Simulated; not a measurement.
# AlGaH (quartet): from Hartree-Fock to the top rungs at scale of all distances = 1.135, 6-31G

How much of the correlation energy of AlGaH (quartet) does each wave-function method recover here?

The runs use an electronic-structure code, Gaussian basis; 6-31G, core rule «outside noble gas», up to 19 orbitals frozen.

Plan: UHF; CCSD(T) on ROHF; CCSD(T) on UHF; BCCD(T) on ROHF; CISD; CCSDT(Q) on ROHF; CCSDT(Q) on UHF; CASSCF and MRCISD+Q, 5 electrons in 5 orbitals; CASSCF and NEVPT2, 5 electrons in 5 orbitals; CASSCF and MRCISD+Q, 7 electrons in 9 orbitals; CASSCF and NEVPT4(SD), 7 electrons in 9 orbitals; CASSCF and NEVPT2, 7 electrons in 9 orbitals; Full CI.

12 further runs of the same task are left out: 9 that didn't finish, 3 set aside as unsound or not needed.

**1. The system**

The geometry derives from a PBE0/def2-TZVP stationary point (not a proven minimum). All distances are scaled together. No spin-orbit coupling is included. The filled d shell of Ga may be among the frozen orbitals whatever the setting's name suggests; the logs give the count.

3 atoms, charge 0, spin multiplicity 4.

Atoms are counted from 1 here; the program's logs count them from 0.

Bond lengths: Al1–Ga2 2.620 Å, Ga2–H3 1.769 Å. Angles: Al1–Ga2–H3 180.0°.

In the tables R marks a restricted open-shell determinant and U an unrestricted one; 'pair' is the active space of 5 electrons in 5 orbitals; 'valence' is the active space of 7 electrons in 9 orbitals; energies count from the table's Hartree-Fock row.

**2. UHF**

File in.yaml:

```yaml
crystal:
  periodic: [false, false, false]
  atoms:
    - {symbol: Al, position_ang: [0.000000, 0.000000, 2.336398]}
    - {symbol: Ga, position_ang: [0.000000, 0.000000, -0.283636]}
    - {symbol: H, position_ang: [0.000000, 0.000000, -2.052761]}
basis:
  gaussian: {orbitals: 6-31G}
magnetization: {spin_polarized: true, initial_magnetization: 3}
hamiltonian: {xc: hf}
output: {orbitals: {seedname: orbitals}}
```

On the command line:

```bash
> dft run in.yaml --threads 1 --pin off --events-out ev --progress --plain --max-ram 2393MiB
```

Output:

```text
Functional definition: HF
  name "HF"
  cite "Fock, Z. Phys. 61, 126 (1930) doi:10.1007/BF01340294"
  parent pbe
  exchange = exact_x
  correlation = 0
420 factors; integrals over basis functions are off by at most 3.6e-4 eV
mean field evaluation 1: about -58920.1072 eV, gradient 4.9e0 eV
mean field evaluation 2: about -58920.1283 eV, gradient 4.9e0 eV
mean field evaluation 4: about -58920.7838 eV, gradient 1.4e0 eV
mean field evaluation 8: about -58920.9367 eV, gradient 4.7e-1 eV
mean field evaluation 16: about -58920.9827 eV, gradient 2.0e-5 eV
mean field evaluation 32: about -58919.6584 eV, gradient 4.4e0 eV
mean field evaluation 64: about -58915.0460 eV, gradient 1.4e1 eV
mean field evaluation 96: about -58920.9825 eV, gradient 4.8e-2 eV
mean field -58920.98271544 eV, -2165.3061767158 hartree, gradient 2.5e-5 eV, S^2 3.770235; 1 other end points of the search recorded, 0 dependent functions left out
reference -58920.98271544 eV, -2165.3061767158 hartree; 24, 21 occupied and 20, 23 virtual orbitals, 420 factors
Total energy: -58920.98271544 eV, -2165.3061767158 hartree
```

Wall time 0.93 s (1 thread of Arm Neoverse V2, shared host).

From the report: ⟨S²⟩ of the determinant 3.770 (pure quartet: 3.75).

**3. CCSD(T) on ROHF**

in.yaml: that of step 2 with these lines changed.

```diff
@@ -8,4 +8,3 @@
   gaussian: {orbitals: 6-31G}
-magnetization: {spin_polarized: true, initial_magnetization: 3}
-hamiltonian: {xc: hf}
-output: {orbitals: {seedname: orbitals}}
+magnetization: {spin_polarized: false, initial_magnetization: 3}
+correlation: {method: ccsd_t, electrons: outside_noble_gas}
```

The command is unchanged.

Output, shortened:

```text
Functional definition: HF
  name "HF"
  cite "Fock, Z. Phys. 61, 126 (1930) doi:10.1007/BF01340294"
  parent pbe
[...]
420 factors; integrals over basis functions are off by at most 3.6e-4 eV
[...]
mean field -58920.93614743 eV, -2165.3044653730 hartree, gradient 2.8e-6 eV, S^2 3.750000; 11 other end points of the search recorded, 0 dependent functions left out
[...]
determinant -58920.93614743 eV, -2165.3044653730 hartree, with singles and doubles -58923.05975935 eV, -2165.3825066718 hartree
determinant -58919.52007954 eV, -2165.2524258379 hartree, with singles and doubles -58921.27501723 eV, -2165.3169186086 hartree
determinant -58918.68351862 eV, -2165.2216827912 hartree, with singles and doubles -58920.76035125 eV, -2165.2980049826 hartree
determinant -58918.57209715 eV, -2165.2175881278 hartree, with singles and doubles -58921.01065127 eV, -2165.3072033386 hartree
19 core orbitals not correlated: weight in the atoms' cores, before any rotation towards them, 0.997 or more for the frozen orbitals, at most 0.001 for the correlated occupied ones
reference -58920.93614743 eV, -2165.3044653730 hartree; 5, 2 occupied and 20, 23 virtual orbitals, 420 factors
second order -1.41201371 eV of doubles, -0.01676290 eV of singles
cycle   1  -2.12973863 eV  change   -7.7e-2 eV  update   2.4e-2
[...]
cycle  10  -2.15585934 eV  change    2.5e-6 eV  update   6.8e-6
perturbative correction -0.08150107 eV, -0.0029951089 hartree
Total energy: -58923.17350783 eV, -2165.3866868513 hartree
```

Run time: 2.9 s. Hardware: 1 thread of Arm Neoverse V2, shared host.

From the report: correlation -2.2374 eV; T1 0.076; largest double amplitude 0.11.

**4. CCSD(T) on UHF**

in.yaml: that of step 3 with these lines changed.

```diff
@@ -8,3 +8,3 @@
   gaussian: {orbitals: 6-31G}
-magnetization: {spin_polarized: false, initial_magnetization: 3}
+magnetization: {spin_polarized: true, initial_magnetization: 3}
 correlation: {method: ccsd_t, electrons: outside_noble_gas}
```

The command is unchanged.

Output, shortened:

```text
Functional definition: HF
  name "HF"
  cite "Fock, Z. Phys. 61, 126 (1930) doi:10.1007/BF01340294"
  parent pbe
[...]
420 factors; integrals over basis functions are off by at most 3.6e-4 eV
[...]
mean field -58920.98271544 eV, -2165.3061767158 hartree, gradient 1.3e-6 eV, S^2 3.770235; 12 other end points of the search recorded, 0 dependent functions left out
determinant -58920.98271544 eV, -2165.3061767158 hartree, with singles and doubles -58923.09239718 eV, -2165.3837060897 hartree
determinant -58919.64101587 eV, -2165.2568701661 hartree, with singles and doubles -58921.28678254 eV, -2165.3173509759 hartree
determinant -58918.81414981 eV, -2165.2264833990 hartree, with singles and doubles -58920.76411792 eV, -2165.2981434053 hartree
determinant -58918.63728131 eV, -2165.2199836014 hartree, with singles and doubles -58921.02786783 eV, -2165.3078360356 hartree
19 core orbitals not correlated: weight in the atoms' cores, before any rotation towards them, 0.997 or more for the frozen orbitals, at most 0.001 for the correlated occupied ones
reference -58920.98271544 eV, -2165.3061767158 hartree; 5, 2 occupied and 20, 23 virtual orbitals, 420 factors
second order -1.42511164 eV of doubles, -0.00000000 eV of singles
cycle   1  -2.10687029 eV  change   -5.2e-2 eV  update   1.4e-2
[...]
cycle  10  -2.11563908 eV  change   -3.8e-6 eV  update   4.9e-6
perturbative correction -0.07821121 eV, -0.0028742088 hartree
Total energy: -58923.17656573 eV, -2165.3867992269 hartree
```

Run time: 2.7 s. Hardware: 1 thread of Arm Neoverse V2, shared host.

From the report: ⟨S²⟩ of the determinant 3.770 (pure quartet: 3.75); correlation -2.1939 eV; T1 0.058; largest double amplitude 0.11.

**5. BCCD(T) on ROHF**

in.yaml: that of step 4 with these lines changed.

```diff
@@ -8,3 +8,3 @@
   gaussian: {orbitals: 6-31G}
-magnetization: {spin_polarized: true, initial_magnetization: 3}
-correlation: {method: ccsd_t, electrons: outside_noble_gas}
+magnetization: {spin_polarized: false, initial_magnetization: 3}
+correlation: {method: bccd_t, electrons: outside_noble_gas}
```

Same command.

Output, shortened:

```text
Functional definition: HF
  name "HF"
  cite "Fock, Z. Phys. 61, 126 (1930) doi:10.1007/BF01340294"
  parent pbe
[...]
420 factors; integrals over basis functions are off by at most 3.6e-4 eV
[...]
mean field -58920.93614743 eV, -2165.3044653730 hartree, gradient 2.8e-6 eV, S^2 3.750000; 11 other end points of the search recorded, 0 dependent functions left out
[...]
determinant -58920.93614743 eV, -2165.3044653730 hartree, with singles and doubles -58923.05975935 eV, -2165.3825066718 hartree
determinant -58919.52007954 eV, -2165.2524258379 hartree, with singles and doubles -58921.27501723 eV, -2165.3169186086 hartree
determinant -58918.68351862 eV, -2165.2216827912 hartree, with singles and doubles -58920.76035125 eV, -2165.2980049826 hartree
determinant -58918.57209715 eV, -2165.2175881278 hartree, with singles and doubles -58921.01065127 eV, -2165.3072033386 hartree
19 core orbitals not correlated: weight in the atoms' cores, before any rotation towards them, 0.997 or more for the frozen orbitals, at most 0.001 for the correlated occupied ones
reference -58920.93614743 eV, -2165.3044653730 hartree; 5, 2 occupied and 20, 23 virtual orbitals, 420 factors
second order -1.41201371 eV of doubles, -0.01676290 eV of singles
cycle   1  -2.15455056 eV  change   -1.0e-1 eV  update   3.5e-2
[...]
cycle  12  -2.15731928 eV  change    1.0e-6 eV  update   5.1e-6
perturbative correction -0.08057619 eV, -0.0029611205 hartree
Total energy: -58923.17404290 eV, -2165.3867065148 hartree
```

Wall time 3.2 s (1 thread of Arm Neoverse V2, shared host).

From the report: correlation -2.2379 eV; largest double amplitude 0.11.

**6. CISD**

in.yaml: that of step 5 with these lines changed.

```diff
@@ -9,2 +9,2 @@
 magnetization: {spin_polarized: false, initial_magnetization: 3}
-correlation: {method: bccd_t, electrons: outside_noble_gas}
+correlation: {active_space: {ras: {orbitals: [2, 3, 20], electrons: 7, max_holes: 2, max_particles: 2}, fixed_orbitals: true}}
```

The command is unchanged.

Output:

```text
Functional definition: HF
  name "HF"
  cite "Fock, Z. Phys. 61, 126 (1930) doi:10.1007/BF01340294"
  parent pbe
  exchange = exact_x
  correlation = 0
420 factors; integrals over basis functions are off by at most 3.6e-4 eV
mean field evaluation 1: about -58920.0484 eV, gradient 5.1e0 eV
mean field evaluation 2: about -58920.0656 eV, gradient 5.2e0 eV
mean field evaluation 4: about -58920.6247 eV, gradient 1.6e0 eV
mean field evaluation 8: about -58920.7706 eV, gradient 8.9e-1 eV
mean field evaluation 16: about -58920.9361 eV, gradient 2.9e-4 eV
mean field evaluation 32: about -58920.9083 eV, gradient 3.3e-1 eV
mean field -58920.93614743 eV, -2165.3044653730 hartree, gradient 2.8e-6 eV, S^2 3.750000; 6 other end points of the search recorded, 0 dependent functions left out
reference -58920.93614743 eV, -2165.3044653730 hartree; 24, 21 occupied and 20, 23 virtual orbitals, 420 factors
state -58922.99617917 eV, -2165.3801701432 hartree
Total energy: -58922.99617917 eV, -2165.3801701432 hartree
```

Run time: 1.5 s. Hardware: 1 thread of Arm Neoverse V2, shared host.

From the report: 6,198 determinants.

**7. CCSDT(Q) on ROHF**

in.yaml: that of step 6 with these lines changed.

```diff
@@ -9,2 +9,2 @@
 magnetization: {spin_polarized: false, initial_magnetization: 3}
-correlation: {active_space: {ras: {orbitals: [2, 3, 20], electrons: 7, max_holes: 2, max_particles: 2}, fixed_orbitals: true}}
+correlation: {method: ccsdt_q, electrons: outside_noble_gas}
```

The command is unchanged.

Output, shortened:

```text
Functional definition: HF
  name "HF"
  cite "Fock, Z. Phys. 61, 126 (1930) doi:10.1007/BF01340294"
  parent pbe
[...]
727 factors; integrals over basis functions are off by at most 7.8e-8 eV
[...]
mean field -58920.93638117 eV, -2165.3044739630 hartree, gradient 1.3e-6 eV, S^2 3.750000; 9 other end points of the search recorded, 0 dependent functions left out
[...]
determinant -58920.93638117 eV, -2165.3044739630 hartree, with singles and doubles -58923.05999746 eV, -2165.3825154222 hartree
determinant -58919.52028771 eV, -2165.2524334882 hartree, with singles and doubles -58921.27523748 eV, -2165.3169267025 hartree
determinant -58918.68366374 eV, -2165.2216881243 hartree, with singles and doubles -58920.76084815 eV, -2165.2980232435 hartree
determinant -58918.57219180 eV, -2165.2175916061 hartree, with singles and doubles -58921.01080445 eV, -2165.3072089681 hartree
19 core orbitals not correlated: weight in the atoms' cores, before any rotation towards them, 0.997 or more for the frozen orbitals, at most 0.001 for the correlated occupied ones
reference -58920.93638117 eV, -2165.3044739630 hartree; 5, 2 occupied and 20, 23 virtual orbitals, 727 factors
second order -1.41203598 eV of doubles, -0.01675983 eV of singles
cycle   1  -1.78868169 eV  change   -3.6e-1 eV  update   9.2e-2
[...]
cycle  17  -2.27100735 eV  change    4.1e-7 eV  update   7.2e-7
perturbative correction -0.00936663 eV, -0.0003442171 hartree
Total energy: -58923.21675515 eV, -2165.3882761609 hartree
```

Wall time 6 s (1 thread of Arm Neoverse V2, shared host).

From the report: correlation -2.2804 eV; T1 0.080; largest double amplitude 0.12.

**8. CCSDT(Q) on UHF**

in.yaml: that of step 7 with these lines changed.

```diff
@@ -8,3 +8,3 @@
   gaussian: {orbitals: 6-31G}
-magnetization: {spin_polarized: false, initial_magnetization: 3}
+magnetization: {spin_polarized: true, initial_magnetization: 3}
 correlation: {method: ccsdt_q, electrons: outside_noble_gas}
```

The command is unchanged.

Output, shortened:

```text
Functional definition: HF
  name "HF"
  cite "Fock, Z. Phys. 61, 126 (1930) doi:10.1007/BF01340294"
  parent pbe
[...]
727 factors; integrals over basis functions are off by at most 7.8e-8 eV
[...]
mean field -58920.98294391 eV, -2165.3061851121 hartree, gradient 2.1e-6 eV, S^2 3.770234; 10 other end points of the search recorded, 0 dependent functions left out
determinant -58920.98294391 eV, -2165.3061851121 hartree, with singles and doubles -58923.09263397 eV, -2165.3837147919 hartree
determinant -58919.64122801 eV, -2165.2568779622 hartree, with singles and doubles -58921.28700423 eV, -2165.3173591227 hartree
determinant -58918.81430045 eV, -2165.2264889346 hartree, with singles and doubles -58920.76431724 eV, -2165.2981507299 hartree
determinant -58918.63737022 eV, -2165.2199868687 hartree, with singles and doubles -58921.02803125 eV, -2165.3078420414 hartree
19 core orbitals not correlated: weight in the atoms' cores, before any rotation towards them, 0.997 or more for the frozen orbitals, at most 0.001 for the correlated occupied ones
reference -58920.98294391 eV, -2165.3061851121 hartree; 5, 2 occupied and 20, 23 virtual orbitals, 727 factors
second order -1.42513283 eV of doubles, -0.00000000 eV of singles
cycle   1  -1.79244294 eV  change   -3.7e-1 eV  update   8.9e-2
[...]
cycle  17  -2.22630281 eV  change    2.5e-7 eV  update   7.5e-7
perturbative correction -0.00913008 eV, -0.0003355242 hartree
Total energy: -58923.21837680 eV, -2165.3883357554 hartree
```

It took 4.9 s on 1 thread of Arm Neoverse V2, shared host.

From the report: ⟨S²⟩ of the determinant 3.770 (pure quartet: 3.75); correlation -2.2354 eV; T1 0.060; largest double amplitude 0.12.

**9. CASSCF and MRCISD+Q, 5 electrons in 5 orbitals**

in.yaml: that of step 8 with these lines changed.

```diff
@@ -8,3 +8,3 @@
   gaussian: {orbitals: 6-31G}
-magnetization: {spin_polarized: true, initial_magnetization: 3}
-correlation: {method: ccsdt_q, electrons: outside_noble_gas}
+magnetization: {spin_polarized: false, initial_magnetization: 3}
+correlation: {method: fic_mrcisd_q, electrons: outside_noble_gas, active_space: {window: {electrons: 5, orbitals: 5}}}
```

Launched as before.

Output, shortened:

```text
Functional definition: HF
  name "HF"
  cite "Fock, Z. Phys. 61, 126 (1930) doi:10.1007/BF01340294"
  parent pbe
[...]
420 factors; integrals over basis functions are off by at most 3.6e-4 eV
[...]
mean field -58920.93614743 eV, -2165.3044653730 hartree, gradient 2.8e-6 eV, S^2 3.750000; 6 other end points of the search recorded, 0 dependent functions left out
reference -58920.93614743 eV, -2165.3044653730 hartree; 24, 21 occupied and 20, 23 virtual orbitals, 420 factors
state -58921.46007520 eV, -2165.3237193635 hartree
contracted CI cycle   1: correlation 0.00000000 eV, 0.0000000000 hartree, residual 6.07e0 eV
contracted CI cycle   2: correlation -1.40312662 eV, -0.0515639520 hartree, residual 1.66e0 eV
contracted CI cycle   3: correlation -1.51482059 eV, -0.0556686301 hartree, residual 7.43e-1 eV
[...]
contracted CI cycle   4: correlation -1.75427189 eV, -0.0644683029 hartree, residual 2.49e-1 eV
contracted CI cycle   5: correlation -1.75671360 eV, -0.0645580339 hartree, residual 1.12e-1 eV
contracted CI cycle   6: correlation -1.75719234 eV, -0.0645756273 hartree, residual 4.21e-2 eV
contracted CI cycle   7: correlation -1.75725788 eV, -0.0645780361 hartree, residual 1.56e-2 eV
contracted CI cycle   8: correlation -1.75726591 eV, -0.0645783312 hartree, residual 6.08e-3 eV
contracted CI cycle   9: correlation -1.75726709 eV, -0.0645783743 hartree, residual 2.22e-3 eV
contracted CI cycle  10: correlation -1.75726725 eV, -0.0645783805 hartree, residual 8.09e-4 eV
contracted CI cycle  11: correlation -1.75726728 eV, -0.0645783813 hartree, residual 3.05e-4 eV
state -58921.24087560 eV, -2165.3156639267 hartree; corrected -58923.17085602 eV, -2165.3865893989 hartree
state -58921.46007520 eV, -2165.3237193635 hartree; corrected -58923.18188893 eV, -2165.3869948511 hartree
Total energy: -58923.18188893 eV, -2165.3869948511 hartree
```

It took 3 s on 1 thread of Arm Neoverse V2, shared host.

From the report: 11 determinants; active occupations 1.96, 1.00, 1.00, 1.00, 0.04.

**10. CASSCF and NEVPT2, 5 electrons in 5 orbitals**

in.yaml: that of step 9 with these lines changed.

```diff
@@ -9,2 +9,2 @@
 magnetization: {spin_polarized: false, initial_magnetization: 3}
-correlation: {method: fic_mrcisd_q, electrons: outside_noble_gas, active_space: {window: {electrons: 5, orbitals: 5}}}
+correlation: {method: sc_nevpt2, electrons: outside_noble_gas, active_space: {window: {electrons: 5, orbitals: 5}}}
```

Launched as before.

Output, shortened:

```text
Functional definition: HF
  name "HF"
  cite "Fock, Z. Phys. 61, 126 (1930) doi:10.1007/BF01340294"
  parent pbe
[...]
420 factors; integrals over basis functions are off by at most 3.6e-4 eV
[...]
mean field -58920.93614743 eV, -2165.3044653730 hartree, gradient 2.8e-6 eV, S^2 3.750000; 6 other end points of the search recorded, 0 dependent functions left out
reference -58920.93614743 eV, -2165.3044653730 hartree; 24, 21 occupied and 20, 23 virtual orbitals, 420 factors
state -58921.46007520 eV, -2165.3237193635 hartree
state -58921.46007520 eV, -2165.3237193635 hartree; corrected -58922.48424725 eV, -2165.3613569922 hartree
state -58921.24087560 eV, -2165.3156639267 hartree
state -58921.24087560 eV, -2165.3156639267 hartree; corrected -58922.48422661 eV, -2165.3613562335 hartree
state -58921.46007520 eV, -2165.3237193635 hartree; corrected -58922.48424725 eV, -2165.3613569922 hartree
Total energy: -58922.48424725 eV, -2165.3613569922 hartree
```

Wall time 2.4 s (1 thread of Arm Neoverse V2, shared host).

From the report: 11 determinants; active occupations 1.96, 1.00, 1.00, 1.00, 0.04.

**11. CASSCF and MRCISD+Q, 7 electrons in 9 orbitals**

in.yaml: that of step 10 with these lines changed.

```diff
@@ -9,2 +9,2 @@
 magnetization: {spin_polarized: false, initial_magnetization: 3}
-correlation: {method: sc_nevpt2, electrons: outside_noble_gas, active_space: {window: {electrons: 5, orbitals: 5}}}
+correlation: {method: fic_mrcisd_q, electrons: outside_noble_gas, active_space: {window: {electrons: 7, orbitals: 9}, shells: [{species: Al, l: s, shell: 3}, {species: Al, l: p, shell: 3}, {species: Ga, l: s, shell: 4}, {species: Ga, l: p, shell: 4}, {species: H, l: s, shell: 1}]}}
```

The command is unchanged.

Output, shortened:

```text
Functional definition: HF
  name "HF"
  cite "Fock, Z. Phys. 61, 126 (1930) doi:10.1007/BF01340294"
  parent pbe
[...]
727 factors; integrals over basis functions are off by at most 7.8e-8 eV
[...]
mean field -58920.93638117 eV, -2165.3044739630 hartree, gradient 1.3e-6 eV, S^2 3.750000; 6 other end points of the search recorded, 0 dependent functions left out
reference -58920.93638117 eV, -2165.3044739630 hartree; 24, 21 occupied and 20, 23 virtual orbitals, 727 factors
state -58922.72141645 eV, -2165.3700727997 hartree
contracted CI cycle   1: correlation 0.00000000 eV, 0.0000000000 hartree, residual 4.13e0 eV
contracted CI cycle   2: correlation -0.46324643 eV, -0.0170239924 hartree, residual 9.39e-1 eV
contracted CI cycle   3: correlation -0.48574940 eV, -0.0178509612 hartree, residual 2.19e-1 eV
contracted CI cycle   4: correlation -0.48688400 eV, -0.0178926571 hartree, residual 6.45e-2 eV
contracted CI cycle   5: correlation -0.48696466 eV, -0.0178956213 hartree, residual 1.61e-2 eV
contracted CI cycle   6: correlation -0.48696993 eV, -0.0178958147 hartree, residual 3.82e-3 eV
contracted CI cycle   7: correlation -0.48697026 eV, -0.0178958271 hartree, residual 9.98e-4 eV
state -58922.72141645 eV, -2165.3700727997 hartree; corrected -58923.21825899 eV, -2165.3883314260 hartree
Total energy: -58923.21825899 eV, -2165.3883314260 hartree
Checks for a lower state left out: starts, orbital_swaps
```

Wall time 4.6 s (1 thread of Arm Neoverse V2, shared host); peak memory 0.3 GiB.

From the report: 1,184 determinants; active occupations 1.95, 1.92, 1.01, 0.97, 0.97, 0.06, 0.05, 0.05, 0.02.

(Part 1 of 2 ends here.)
